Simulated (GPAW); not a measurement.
InSe2:

```xyz
6
Lattice="3.8949 0.0000 0.0000 0.0000 3.8949 0.0000 0.0000 0.0000 9.6262" Properties=species:S:1:pos:R:3 pbc="T T T"
In    1.9474    0.0000    2.8256
In    0.0000    1.9474    6.8006
Se    1.9474    1.9474    0.0000
Se    0.0000    0.0000    0.0000
Se    1.9474    0.0000    6.1010
Se    0.0000    1.9474    3.5252
```

The cell comes from a database or a generator and needn't be the stable form of this composition.

```yaml
Program: GPAW 26.7.0
Task: relaxation of cell and atoms
Functional: PBEsol
Dispersion: D4
Potentials_or_basis: PAW data sets generated in the run's folder for this functional
Cutoff: 600 eV
Basis: pw
k_mesh: 5 × 5 × 2
Occupations: fermi-dirac, width 0.05 eV
Spin: no spin polarisation
```

At the start: pressure -5.2 GPa; volume 24.34 Å³/atom.

Question: How do energy, volume and symmetry change on relaxing?

Answer: Over 19 steps the energy falls by 40.9 meV/atom and the volume is 21.97 Å³/atom (-9.7 %); space group P4/nmm (No. 129, to 0.05 Å).

Step by step:
```csv
step,energy change (eV),largest force (eV/Å),pressure (GPa),volume (Å³)
1,0.0000,0.0746,-5.18,146.03
2,-0.0265,0.0787,-4.90,145.21
3,-0.1994,0.1681,0.61,133.41
4,-0.2054,0.1242,-0.24,134.77
5,-0.2087,0.1035,-0.38,134.90
6,-0.2272,0.0334,-0.73,134.39
7,-0.2329,0.0966,-0.44,133.32
8,-0.2345,0.1069,-0.13,132.61
9,-0.2355,0.0963,0.08,132.21
10,-0.2373,0.0642,0.33,131.72
11,-0.2397,0.0495,0.47,131.34
12,-0.2419,0.0503,0.35,131.36
13,-0.2428,0.0627,0.13,131.65
14,-0.2431,0.0602,-0.01,131.86
15,-0.2436,0.0603,-0.14,132.06
16,-0.2443,0.0530,-0.26,132.24
17,-0.2451,0.0320,-0.28,132.24
18,-0.2455,0.0093,-0.15,132.03
19,-0.2456,0.0039,-0.03,131.85
```

Final structure:
```
In Se
1.0
     3.81584    0.00000    0.00000
     0.00000    3.81584    0.00000
     0.00000    0.00000    9.05502
In Se
2 4
Direct
  0.50000 0.00000 0.29698
  0.00000 0.50000 0.70302
  0.50000 0.50000 0.00000
  0.00000 0.00000 0.00000
  0.50000 0.00000 0.63002
  0.00000 0.50000 0.36998
```

Caveat: the real-space grid changes only in steps as the cell moves; pairwise dispersion overbinds metals, which lowers pressure and volume.

The PBEsol+D4 cell relaxation behind this (6 atoms in its input) took 5.4 min of wall time on one thread of AMD EPYC 9R45 (Zen 5). The host was shared with other jobs.
